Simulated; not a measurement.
**Sn3Bi: which structure is lowest**

Aim: relax 2 candidate structures of Sn3Bi by the same steps and rank them by energy.

Computed with an electronic-structure code (DFT r2SCAN, scalar-relativistic, plane waves, PAW, unless a step's input says otherwise).

### Step 1. The structure to begin with

Symmetry: Pm-3m, No. 221, cubic system. The conventional cell has a = 4.893 Å, b = 4.893 Å, c = 4.893 Å, α = 90.00°, β = 90.00°, γ = 90.00°. Around Sn (site symmetry 4/mmm) lie 8 Sn at 3.46 Å and 4 Bi at 3.46 Å. Bi (site symmetry m-3m) has 12 Sn at 3.46 Å as nearest neighbours.

Coordinates:

```cif
data_structure
_symmetry_space_group_name_H-M 'Pm-3m'
_symmetry_Int_Tables_number 221
_cell_length_a 4.8927
_cell_length_b 4.8927
_cell_length_c 4.8927
_cell_angle_alpha 90.000
_cell_angle_beta 90.000
_cell_angle_gamma 90.000
_cell_volume 117.13
loop_
_atom_site_label
_atom_site_type_symbol
_atom_site_symmetry_multiplicity
_atom_site_Wyckoff_symbol
_atom_site_fract_x
_atom_site_fract_y
_atom_site_fract_z
_atom_site_occupancy
Sn1 Sn 3 c 0.00000 0.50000 0.50000 1
Bi1 Bi 1 a 0.00000 0.00000 0.00000 1
```

This is candidate A: structure listed in a database for this formula (Pm-3m, No. 221).

### Step 2. Probe: one point at the start (candidate A)

input.yaml reads:

```yaml
crystal:
  lattice:
    - [4.892745, 0.0, 0.0]
    - [0.0, 4.892745, 0.0]
    - [0.0, 0.0, 4.892745]
  atoms:
    - { symbol: Sn, position: [0.0, 0.5, 0.5] }
    - { symbol: Sn, position: [0.5, 0.0, 0.5] }
    - { symbol: Sn, position: [0.5, 0.5, 0.0] }
    - { symbol: Bi, position: [0.0, 0.0, 0.0] }
basis:
  ecutwfc: 500
kpoints:
  mp_grid: { grid: [4, 4, 4] }
hamiltonian:
  xc: r2scan
scf:
  occupations: { method: gaussian, width: 0.1 }
  lower_state_search: "off"
output:
  forces: true
  stress: true
  eigenvalues: true
```

Launch:

```console
$ dft run input.yaml --threads 1 --pin off --max-ram 3072MiB --backend cpu --events-out ev --progress --plain --runs-dir out
```

Output, shortened:

```text
Warning: RAYON_NUM_THREADS=1 ignored (pool sized by the plan → 1); use --threads N
[...]
Pseudopotentials: kind: paw
Pseudopotential: Sn, paw, valence charge 14, recommended cutoff 500 eV (meta_gga), Sn.paw
Pseudopotential: Bi, paw, valence charge 15, recommended cutoff 500 eV (meta_gga), Bi.paw
Functional definition: r2SCAN
[...]
Crystal: 4 atoms, lattice volume = 117.127 Å³
Basis set: ecut = 500 eV, 2945 PW (Γ), exchange–correlation on 144×144×144 points (64 copies of the dense FFT grid, shifted against one another)
Bands: 35, of which v1, the nominal top of the filled ones, is band 29 counted from 1 (28 counted from 0)
Symmetry: 48 space group operations
Space group: Pm-3m (ITA 221), of the structure as read, at distance tolerance 4.9e-5 Å
k-points: 10 of 64
[...]
SCF iter   1: F=-30525.891350 eV  HF=-30525.877314 eV  |F-HF|=1.40e-2  |Δ(HF+E_count)|=         —  Δρ=5.04e-3  dr2=2.33e-2  dr2_τ=4.04e-4  ethr=1.77e-3  ⟨swp⟩=7.0  Hψ=1532  notcnv=0
[...]
SCF iter   7: F=-30525.898979 eV  HF=-30525.898979 eV  |F-HF|=9.17e-10  |Δ(HF+E_count)|=   4.17e-7  Δρ=3.07e-6  dr2=1.76e-8  dr2_τ=1.97e-10  ethr=1.75e-10  ⟨swp⟩=10.2  Hψ=1737  notcnv=0
[...]
SCF converged after 7 iterations
Free energy (F): -30525.898979 eV
[...]
E sigma→0 (E₀):  -30525.890670 eV
Entropy (-TS):   -0.016618 eV (-4.155 meV/atom)
Fermi energy:    10.771234 eV
[...]
--- Forces (eV/Å), atoms counted from 1 ---
  atom   1  Sn     0.00000000     0.00000000    -0.00000000
  atom   2  Sn     0.00000000    -0.00000000     0.00000000
  atom   3  Sn     0.00000000    -0.00000000     0.00000000
  atom   4  Bi     0.00000000     0.00000000     0.00000000
[...]
--- Stress (GPa, compression-positive) ---
       -1.926195      -0.000000       0.000000
        0.000000      -1.926195       0.000000
        0.000000       0.000000      -1.926195
  P = ⅓ Tr σ = -1.9262 GPa (-19.262 kbar)
--- Band table (eV; the first three rows and the last of 10) ---
[...]
```

It took 13 s on 1 thread of Intel Xeon Platinum 8259CL at 2.50GHz (Skylake/Cascade Lake), shared host; peak memory 0.63 GiB.

From the probe: pressure -1.9 GPa, largest force 0.00 eV/Å, gap on this mesh none (metal). The gap decides the next run's mesh: 10×10×10 points.

### Step 3. The relaxation (candidate A)

input.yaml: that of step 2 with these lines changed.

```diff
@@ -13,3 +13,3 @@
 kpoints:
-  mp_grid: { grid: [4, 4, 4] }
+  mp_grid: { grid: [10, 10, 10] }
 hamiltonian:
@@ -18,3 +18,2 @@
   occupations: { method: gaussian, width: 0.1 }
-  lower_state_search: "off"
 output:
@@ -23 +22,6 @@
   eigenvalues: true
+relax:
+  adjacent_minimum: "off"
+  f_tol: 0.01
+  max_steps: 80
+  cell: { stress_tol: 0.05 }
```

Launch:

```console
$ dft run input.yaml --threads 1 --pin off --max-ram 3072MiB --backend cpu --events-out ev --progress --plain --runs-dir out
```

Output:

```text
Warning: RAYON_NUM_THREADS=1 ignored (pool sized by the plan → 1); use --threads N
Engine: dft, x86_64-unknown-linux-gnu
Pseudopotentials: kind: paw
Pseudopotential: Sn, paw, valence charge 14, recommended cutoff 500 eV (meta_gga), Sn.paw
Pseudopotential: Bi, paw, valence charge 15, recommended cutoff 500 eV (meta_gga), Bi.paw
Functional definition: r2SCAN
  parameter k0 = 0.174
  parameter k1 = 0.065
  parameter a1 = 4.9479
  exchange = r2scan_x(k0 = k0, k1 = k1, a1 = a1)
  correlation = r2scan_c
Crystal: 4 atoms, lattice volume = 117.127 Å³
Basis set: ecut = 500 eV, 2945 PW (Γ), exchange–correlation on 144×144×144 points (64 copies of the dense FFT grid, shifted against one another)
Bands: 35, of which v1, the nominal top of the filled ones, is band 29 counted from 1 (28 counted from 0)
Symmetry: 48 space group operations
Space group: Pm-3m (ITA 221), of the structure as read, at distance tolerance 4.9e-5 Å
k-points: 56 of 1000
Non-local potential: Sn, projectors of the file, l = 0: 2, l = 1: 2, l = 2: 2, l = 3: 2
Non-local potential: Bi, projectors of the file, l = 0: 2, l = 1: 2, l = 2: 2, l = 3: 2
PAW form: soft (Blöchl's): semilocal exchange-correlation on the pseudo side does not see the compensation charge
PAW frozen core: Sn, regenerated for the run's functional (the file was generated under x = pbe(κ = 0.804, μ = 0.2195149727645171), c = pbe(β = 0.06672455060314922))
PAW frozen core: Bi, regenerated for the run's functional (the file was generated under x = pbe(κ = 0.804, μ = 0.2195149727645171), c = pbe(β = 0.06672455060314922))
PAW one-centre angular grid: Sn, 590 points (default); XC on 249 of its mesh's 2787 points in the sphere
PAW one-centre angular grid: Bi, 590 points (default); XC on 160 Gauss nodes
Initial density: superposition of atomic densities (neutral atoms: chi_scale 0, normalization atom), corrected by the library's trained network
Initial wavefunctions: pseudopotential atomic-orbital guess
Functional: x = r2scan, c = r2scan; τ floored in thin density (d = 2e-4 eV/Å³)
SCF iter   1: F=—  HF=-30525.943902 eV  |F-HF|=—  |Δ(HF+E_count)|=         —  Δρ=4.22e-3  dr2=1.27e-2  dr2_τ=4.04e-4  ethr=1.77e-3  ⟨swp⟩=7.4  Hψ=8446  notcnv=0
preconditioner: auto → Kerker (q_TF=auto, 2.420 Å⁻¹)  [metal: Δε(μ)=0.033 eV  Ē_g=20.067 eV  σ=0.100 eV  W_gap=0.18  n_scr=26 (ndim 8)  ℏωp=25.9 eV  f_vac=0.000  D(μ)=2.61/eV (n_scr^D=18)]
SCF iter   2: F=—  HF=-30525.961983 eV  |F-HF|=—  |Δ(HF+E_count)|=   1.81e-2  Δρ=2.28e-3  dr2=4.78e-3  dr2_τ=9.81e-5  ethr=2.23e-5  ⟨swp⟩=2.9  Hψ=4175  notcnv=0  defer=13
SCF iter   3: F=—  HF=-30525.964047 eV  |F-HF|=—  |Δ(HF+E_count)|=   2.06e-3  Δρ=6.07e-4  dr2=7.03e-4  dr2_τ=5.54e-6  ethr=8.39e-6  ⟨swp⟩=2.0  Hψ=2363  notcnv=0  defer=13
SCF iter   4: F=—  HF=-30525.964568 eV  |F-HF|=—  |Δ(HF+E_count)|=   5.21e-4  Δρ=2.51e-4  dr2=9.96e-5  dr2_τ=6.49e-7  ethr=1.23e-6  ⟨swp⟩=2.0  Hψ=2365  notcnv=0  defer=13
SCF iter   5: F=—  HF=-30525.964638 eV  |F-HF|=—  |Δ(HF+E_count)|=   6.95e-5  Δρ=4.82e-5  dr2=4.22e-6  dr2_τ=5.27e-8  ethr=1.75e-7  ⟨swp⟩=2.3  Hψ=2714  notcnv=0  defer=13
SCF iter   6: F=—  HF=-30525.964640 eV  |F-HF|=—  |Δ(HF+E_count)|=   2.64e-6  Δρ=1.34e-5  dr2=1.92e-7  dr2_τ=4.24e-9  ethr=7.41e-9  ⟨swp⟩=2.0  Hψ=3486  notcnv=0  defer=13
SCF iter   7: F=-30525.964641 eV  HF=-30525.964641 eV  |F-HF|=2.20e-8  |Δ(HF+E_count)|=   2.36e-7  Δρ=4.04e-6  dr2=2.56e-8  dr2_τ=1.68e-10  ethr=1.75e-10  ⟨swp⟩=10.1  Hψ=9356  notcnv=0
SCF 1 converged in 7 iterations: F = -30525.964641 eV  dr2 = 2.56e-8
relax step   1: F+E_penalty+E_count = -30525.96464057 eV  Δ(F+E_penalty+E_count) = +0.000e0 eV  max|allowed force component| = 5.749e-29 eV/Å  Δτ_max = 0.0000 Å  P = -1.283 GPa  Ω = 117.127 Å³  (7 SCF iters, dr2 threshold 1.00e-7 eV, accepted)
Crystal: 4 atoms, lattice volume = 113.217 Å³
Basis set: ecut = 500 eV, 2897 PW (Γ), exchange–correlation on 144×144×144 points (64 copies of the dense FFT grid, shifted against one another)
Initial density: handed on by an earlier stage of this run
Initial wavefunctions: those handed on with the density
iter 1 solved again at ethr=1.78e-6 eV; its pass at ethr=3.10e-3 eV (dr2=1.02e-3 eV) is discarded
SCF iter   1: F=—  HF=-30525.927912 eV  |F-HF|=—  |Δ(HF+E_count)|=         —  Δρ=5.20e-4  dr2=1.04e-3  dr2_τ=1.44e-2  ethr=1.78e-6  ⟨swp⟩=3.0  Hψ=11896  notcnv=0
preconditioner: auto → Kerker (q_TF=auto, 2.433 Å⁻¹)  [metal: Δε(μ)=0.032 eV  Ē_g=20.116 eV  σ=0.100 eV  W_gap=0.18  n_scr=26 (ndim 8)  ℏωp=26.3 eV  f_vac=0.000  D(μ)=2.17/eV (n_scr^D=18)]
SCF iter   2: F=—  HF=-30525.976972 eV  |F-HF|=—  |Δ(HF+E_count)|=   4.91e-2  Δρ=3.33e-4  dr2=3.51e-4  dr2_τ=3.74e-6  ethr=1.78e-6  ⟨swp⟩=2.0  Hψ=3625  notcnv=0
SCF iter   3: F=—  HF=-30525.976960 eV  |F-HF|=—  |Δ(HF+E_count)|=   1.17e-5  Δρ=1.22e-4  dr2=5.25e-5  dr2_τ=1.97e-6  ethr=6.15e-7  ⟨swp⟩=2.0  Hψ=2438  notcnv=0
SCF iter   4: F=—  HF=-30525.976967 eV  |F-HF|=—  |Δ(HF+E_count)|=   6.81e-6  Δρ=4.95e-5  dr2=5.92e-6  dr2_τ=2.30e-7  ethr=9.22e-8  ⟨swp⟩=2.0  Hψ=2382  notcnv=0
SCF iter   5: F=—  HF=-30525.976973 eV  |F-HF|=—  |Δ(HF+E_count)|=   5.52e-6  Δρ=1.97e-5  dr2=6.30e-7  dr2_τ=6.07e-9  ethr=1.04e-8  ⟨swp⟩=2.0  Hψ=2443  notcnv=0
SCF iter   6: F=-30525.976973 eV  HF=-30525.976973 eV  |F-HF|=2.27e-8  |Δ(HF+E_count)|=   6.55e-7  Δρ=4.25e-6  dr2=3.75e-8  dr2_τ=1.54e-10  ethr=7.02e-10  ⟨swp⟩=7.7  Hψ=8912  notcnv=0
SCF 2 converged in 6 iterations: F = -30525.976973 eV  dr2 = 3.75e-8
relax step   2: F+E_penalty+E_count = -30525.97697322 eV  Δ(F+E_penalty+E_count) = -1.233e-2 eV  max|allowed force component| = 1.893e-29 eV/Å  Δτ_max = 0.0000 Å  P = +0.354 GPa  Ω = 113.217 Å³  energy of the carried Pulay correction = +2.551e-4 eV  (6 SCF iters, dr2 threshold 4.00e-7 eV, accepted)
Crystal: 4 atoms, lattice volume = 114.039 Å³
iter 1 solved again at ethr=2.38e-7 eV; its pass at ethr=3.10e-3 eV (dr2=1.36e-4 eV) is discarded
SCF iter   1: F=—  HF=-30525.975152 eV  |F-HF|=—  |Δ(HF+E_count)|=         —  Δρ=1.12e-4  dr2=4.53e-5  dr2_τ=6.71e-4  ethr=2.38e-7  ⟨swp⟩=3.0  Hψ=10248  notcnv=0
preconditioner: auto → Kerker (q_TF=auto, 2.430 Å⁻¹)  [metal: Δε(μ)=0.042 eV  Ē_g=20.088 eV  σ=0.100 eV  W_gap=0.23  n_scr=26 (ndim 8)  ℏωp=26.3 eV  f_vac=0.000  D(μ)=2.32/eV (n_scr^D=18)]
SCF iter   2: F=—  HF=-30525.977763 eV  |F-HF|=—  |Δ(HF+E_count)|=   2.61e-3  Δρ=7.03e-5  dr2=1.64e-5  dr2_τ=1.52e-7  ethr=7.95e-8  ⟨swp⟩=2.0  Hψ=3573  notcnv=0
SCF iter   3: F=—  HF=-30525.977762 eV  |F-HF|=—  |Δ(HF+E_count)|=   1.17e-6  Δρ=2.15e-5  dr2=1.67e-6  dr2_τ=1.16e-7  ethr=2.88e-8  ⟨swp⟩=2.0  Hψ=2428  notcnv=0
SCF iter   4: F=-30525.977763 eV  HF=-30525.977763 eV  |F-HF|=2.20e-7  |Δ(HF+E_count)|=   8.67e-7  Δρ=8.96e-6  dr2=1.46e-7  dr2_τ=7.39e-9  ethr=5.48e-10  ⟨swp⟩=5.8  Hψ=9513  notcnv=0
SCF 3 converged in 4 iterations: F = -30525.977763 eV  dr2 = 1.46e-7
relax step   3: F+E_penalty+E_count = -30525.97776299 eV  Δ(F+E_penalty+E_count) = -7.898e-4 eV  max|allowed force component| = 5.052e-29 eV/Å  Δτ_max = 0.0000 Å  P = -0.021 GPa  Ω = 114.039 Å³  energy of the carried Pulay correction = +2.007e-4 eV  (4 SCF iters, dr2 threshold 3.12e-7 eV, accepted)
Initial wavefunctions: pseudopotential atomic-orbital guess (no wavefunctions were taken with the density)
iter 1 solved again at ethr=1.96e-8 eV; its pass at ethr=3.10e-3 eV (dr2=1.12e-5 eV) is discarded
SCF iter   1: F=—  HF=-30525.977574 eV  |F-HF|=—  |Δ(HF+E_count)|=         —  Δρ=2.03e-5  dr2=2.03e-7  dr2_τ=3.81e-7  ethr=1.96e-8  ⟨swp⟩=4.3  Hψ=14814  notcnv=0
preconditioner: auto → Kerker (q_TF=auto, 2.430 Å⁻¹)  [metal: Δε(μ)=0.042 eV  Ē_g=20.088 eV  σ=0.100 eV  W_gap=0.23  n_scr=26 (ndim 8)  ℏωp=26.3 eV  f_vac=0.000  D(μ)=2.31/eV (n_scr^D=18)]
SCF iter   2: F=—  HF=-30525.977582 eV  |F-HF|=—  |Δ(HF+E_count)|=   7.61e-6  Δρ=1.14e-5  dr2=9.69e-8  dr2_τ=6.02e-9  ethr=3.56e-10  ⟨swp⟩=2.5  Hψ=3006  notcnv=0
SCF iter   3: F=—  HF=-30525.977582 eV  |F-HF|=—  |Δ(HF+E_count)|=   1.38e-7  Δρ=2.10e-6  dr2=1.11e-8  dr2_τ=1.49e-10  ethr=1.70e-10  ⟨swp⟩=2.0  Hψ=2444  notcnv=0
SCF iter   4: F=—  HF=-30525.977582 eV  |F-HF|=—  |Δ(HF+E_count)|=   5.53e-9  Δρ=7.56e-7  dr2=7.01e-10  dr2_τ=2.90e-11  ethr=1.94e-11  ⟨swp⟩=2.0  Hψ=2442  notcnv=0
SCF iter   5: F=—  HF=-30525.977582 eV  |F-HF|=—  |Δ(HF+E_count)|=  5.86e-10  Δρ=2.12e-7  dr2=6.91e-11  dr2_τ=3.35e-12  ethr=1.23e-12  ⟨swp⟩=2.0  Hψ=3564  notcnv=0
SCF iter   6: F=-30525.977582 eV  HF=-30525.977582 eV  |F-HF|=4.00e-11  |Δ(HF+E_count)|=  6.91e-11  Δρ=7.53e-8  dr2=8.56e-12  dr2_τ=1.62e-13  ethr=1.00e-12  ⟨swp⟩=5.6  Hψ=7122  notcnv=0
SCF 4 converged in 6 iterations: F = -30525.977582 eV  dr2 = 8.56e-12
relax step   4: F+E_penalty+E_count = -30525.97758173 eV  Δ(F+E_penalty+E_count) = +1.813e-4 eV  max|allowed force component| = 5.325e-29 eV/Å  Δτ_max = 0.0000 Å  P = -0.024 GPa  Ω = 114.039 Å³  stress off target by 2.36e-2 GPa  SCF on the basis re-selected at this cell (its energy is not comparable with the rows above)  (6 SCF iters)
basis re-selected at this cell: Δ(F+E_penalty+E_count) = +1.813e-4 eV, ΔP = -0.003 GPa vs the last step (what re-selecting the basis moved, of the pressure what is left beyond the Pulay correction that the steps carried, after the strain that the cell walked since its last selection, with what the two solves' SCF thresholds leave and, on support functions, any second-order correction that the steps lacked; it is no measure of the basis error at this ecutwfc). This SCF's stress stands 2.36e-2 GPa from its target on what of the cell is left free (relax.cell.stress_tol is 5.00e-2 GPa) and its largest allowed force component is 5.32e-29 eV/Å (relax.f_tol is 1.00e-2 eV/Å): within both
SCF converged after 6 iterations
Free energy (F): -30525.977582 eV
Harris-Foulkes:  -30525.977582 eV  (|F-HF|=4.00e-11)
Internal energy: -30525.966030 eV  (E = F + TS)
E sigma→0 (E₀):  -30525.971806 eV
Entropy (-TS):   -0.011551 eV (-2.888 meV/atom)
Fermi energy:    11.033646 eV
--- Per-component energies (eV) ---
  E_band       = -371.044182
  E_kinetic    = 857.277772
  E_local      = -3907.962387  (includes V_loc(G=0)·N_el)
  E_nonlocal   = 461.365989
  E_hartree    = 2017.584197
  E_xc         = -1265.939993
  E_vxc        = -471.585410  (∫ρ·V_xc dr)
  E_paw        = -23159.782406  (= ΣΔE_a)
  E_vpaw       = -1376.603473  (= ΣTr[D̂ρ^β])
  E_aug_tail   = -0.000258  (compensation charges beyond the density's cutoff)
  E_vtau       = 31.295253  (kinetic-family band-sum trace: ∫τ·v_τ [+ j·A + Jᵃ·Aᵃ] dr)
  E_ewald      = -5531.590451
  E_core_change = 3.081507  (= ΣΔE_core)
  E_smearing   = -0.011551  (= −TS)
  E_closure    = -0.000000  (closes the sum)
  Σ components = -30525.977582   (vs F -30525.977582, Δ=0.00e0)
--- Forces (eV/Å), atoms counted from 1 ---
  atom   1  Sn     0.00000000     0.00000000    -0.00000000
  atom   2  Sn     0.00000000     0.00000000     0.00000000
  atom   3  Sn     0.00000000     0.00000000    -0.00000000
  atom   4  Bi     0.00000000     0.00000000     0.00000000
  max |Σ_I F_I| component: 1.24e-28 eV/Å
--- Stress (GPa, compression-positive) ---
       -0.023581      -0.000000       0.000000
       -0.000000      -0.023581       0.000000
        0.000000       0.000000      -0.023581
  P = ⅓ Tr σ = -0.0236 GPa (-0.236 kbar)
--- Band table (eV; the first three rows and the last of 56) ---
  k-point 0: bands = ["-12.7657", "-12.7657", "-12.7657", "-12.7633", "-12.7633", "-11.4866", "-11.4866", "-11.4866", "-11.4632", "-11.4343", "-11.4343", "-11.3785", "-11.3785", "-11.3785", "-11.3319", "-11.3319", "-11.3213", "-11.2780", "-11.2780", "-11.2780", "-1.8847", "2.9897", "5.7971", "5.7971", "6.7853", "6.7853", "6.7853", "12.3256", "12.3256", "12.3256", "12.8371", "12.8371", "12.8371", "16.0648", "16.6350"]
  k-point 1: bands = ["-12.7656", "-12.7649", "-12.7649", "-12.7630", "-12.7625", "-11.4861", "-11.4821", "-11.4821", "-11.4602", "-11.4343", "-11.4318", "-11.3796", "-11.3796", "-11.3791", "-11.3345", "-11.3321", "-11.3237", "-11.2832", "-11.2832", "-11.2780", "-1.8300", "2.8670", "5.2117", "5.8235", "6.8642", "6.8642", "7.6319", "12.0332", "12.0916", "12.0916", "12.5339", "12.7703", "12.7703", "16.3551", "16.8385"]
  k-point 2: bands = ["-12.7653", "-12.7628", "-12.7628", "-12.7621", "-12.7604", "-11.4848", "-11.4690", "-11.4690", "-11.4517", "-11.4343", "-11.4246", "-11.3827", "-11.3827", "-11.3806", "-11.3419", "-11.3325", "-11.3304", "-11.2982", "-11.2982", "-11.2780", "-1.6718", "2.4709", "4.6717", "5.8960", "7.0991", "7.0991", "8.9742", "11.3381", "11.3381", "11.4440", "11.9156", "12.9331", "12.9331", "16.7015", "16.9963"]
  k-point 55: bands = ["-12.7635", "-12.7635", "-12.7635", "-12.7548", "-12.7548", "-11.4606", "-11.4447", "-11.4447", "-11.4447", "-11.4350", "-11.4350", "-11.4350", "-11.3674", "-11.3674", "-11.3420", "-11.3420", "-11.3420", "-11.3037", "-11.3037", "-11.3037", "-0.1186", "3.8438", "3.8438", "3.8438", "5.7769", "5.7769", "5.7769", "6.2035", "15.7606", "15.7606", "15.7606", "16.5379", "16.5379", "16.5379", "16.6909"]
--- Relaxed structure (3 steps of the walk, 3 accepted, 1 SCFs on fresh bases) ---
  F+E_penalty+E_count = -30525.97758173 eV   max|allowed force component| = 5.325e-29 eV/Å   (the final SCF, on the basis selected at the relaxed cell)
  cell:  # Å, volume = 114.0394 Å³
    - [4.849365834248488, -9.027796614315168e-34, 0.0]
    - [-9.027796614315168e-34, 4.849365834248488, -6.419766481290786e-35]
    - [0.0, -6.419766481290786e-35, 4.849365834248488]
  atoms:
    - { symbol: Sn, position: [3.895294306440615e-36, 0.49999999999999994, 0.49999999999999994] }
    - { symbol: Sn, position: [0.49999999999999994, 9.481966403904865e-37, 0.49999999999999994] }
    - { symbol: Sn, position: [0.49999999999999994, 0.49999999999999994, 1.537616173597477e-36] }
    - { symbol: Bi, position: [3.895294306339178e-36, 5.3816566076139156e-37, -1.7426316634112684e-36] }
```

Run time: 2.5 min. Hardware: 1 thread of Intel Xeon Platinum 8259CL at 2.50GHz (Skylake/Cascade Lake), shared host; peak memory 0.77 GiB.

Step by step:

| step | energy from step 1 (eV/cell) | largest force component (eV/Å) | pressure (GPa) | volume (Å³) |
| --- | --- | --- | --- | --- |
| 1 | 0.0000 | 0.0000 | -1.28 | 117.13 |
| 2 | -0.0123 | 0.0000 | 0.35 | 113.22 |
| 3 | -0.0131 | 0.0000 | -0.02 | 114.04 |
| 4 | -0.0129 | 0.0000 | -0.02 | 114.04 |

Step 1 is the start. Step 4 repeats the geometry before it on a plane-wave basis chosen anew for that cell, so its energy need not be comparable with the rows above.

|  | before | after | change |
| --- | --- | --- | --- |
| a (Å) | 4.893 | 4.849 | -0.9 % |
| b (Å) | 4.893 | 4.849 | -0.9 % |
| c (Å) | 4.893 | 4.849 | -0.9 % |
| volume (Å³/atom) | 29.28 | 28.51 | -2.6 % |
| shortest distance (Å) | 3.460 | 3.429 | -0.9 % |
| space group (0.01 Å) | Pm-3m | Pm-3m | same |

The run keeps the 48 symmetry operations of the start, so it could not have lowered the symmetry.

### Step 4. Candidate B: structure listed in a database for this formula (Fm-3m, No. 225)

It takes space group Fm-3m (No. 225, cubic). The conventional cell has a = 7.698 Å, b = 7.698 Å, c = 7.698 Å, α = 90.00°, β = 90.00°, γ = 90.00°. Around Sn (site symmetry m-3m) lie 8 Sn at 3.33 Å. Around Sn (site symmetry -43m) lie 4 Sn at 3.33 Å and 4 Bi at 3.33 Å. Around Bi (site symmetry m-3m) lie 8 Sn at 3.33 Å.

```cif
data_structure
_symmetry_space_group_name_H-M 'Fm-3m'
_symmetry_Int_Tables_number 225
_cell_length_a 7.6980
_cell_length_b 7.6980
_cell_length_c 7.6980
_cell_angle_alpha 90.000
_cell_angle_beta 90.000
_cell_angle_gamma 90.000
_cell_volume 456.18
loop_
_atom_site_label
_atom_site_type_symbol
_atom_site_symmetry_multiplicity
_atom_site_Wyckoff_symbol
_atom_site_fract_x
_atom_site_fract_y
_atom_site_fract_z
_atom_site_occupancy
Sn1 Sn 4 a 0.00000 0.00000 0.00000 1
Sn2 Sn 8 c 0.25000 0.75000 0.75000 1
Bi1 Bi 4 b 0.50000 0.00000 0.00000 1
```

### Step 5. A first look at the start (candidate B)

input.yaml reads:

```yaml
crystal:
  lattice:
    - [0.0, 3.849017, 3.849017]
    - [3.849017, 0.0, 3.849017]
    - [3.849017, 3.849017, 0.0]
  atoms:
    - { symbol: Sn, position: [0.0, 0.0, 0.0] }
    - { symbol: Sn, position: [0.25, 0.25, 0.25] }
    - { symbol: Sn, position: [0.75, 0.75, 0.75] }
    - { symbol: Bi, position: [0.5, 0.5, 0.5] }
basis:
  ecutwfc: 500
kpoints:
  mp_grid: { grid: [4, 4, 4] }
hamiltonian:
  xc: r2scan
scf:
  occupations: { method: gaussian, width: 0.1 }
  lower_state_search: "off"
output:
  forces: true
  stress: true
  eigenvalues: true
```

Launch:

```console
$ dft run input.yaml --threads 1 --pin off --max-ram 3072MiB --backend cpu --events-out ev --progress --plain --runs-dir out
```

Output, shortened:

```text
[...]
SCF converged after 7 iterations
Free energy (F): -30525.866324 eV
[...]
E sigma→0 (E₀):  -30525.857175 eV
Entropy (-TS):   -0.018297 eV (-4.574 meV/atom)
Fermi energy:    11.067197 eV
[...]
--- Forces (eV/Å), atoms counted from 1 ---
  atom   1  Sn    -0.00000000     0.00000000     0.00000000
  atom   2  Sn     0.00000000     0.00000000    -0.00000000
  atom   3  Sn     0.00000000     0.00000000    -0.00000000
  atom   4  Bi     0.00000000    -0.00000000     0.00000000
[...]
--- Stress (GPa, compression-positive) ---
       -1.890730      -0.000000       0.000000
       -0.000000      -1.890730       0.000000
        0.000000       0.000000      -1.890730
  P = ⅓ Tr σ = -1.8907 GPa (-18.907 kbar)
--- Band table (eV; the first three rows and the last of 8) ---
[...]
```

Run time: 12 s. Hardware: 1 thread of Intel Xeon Platinum 8259CL at 2.50GHz (Skylake/Cascade Lake), shared host; peak memory 0.69 GiB.

The probe gives pressure -1.9 GPa, largest force 0.00 eV/Å, gap on this mesh none (metal). By this gap the next run takes a mesh of 10×10×10.

(Part 1 of 2 ends here.)
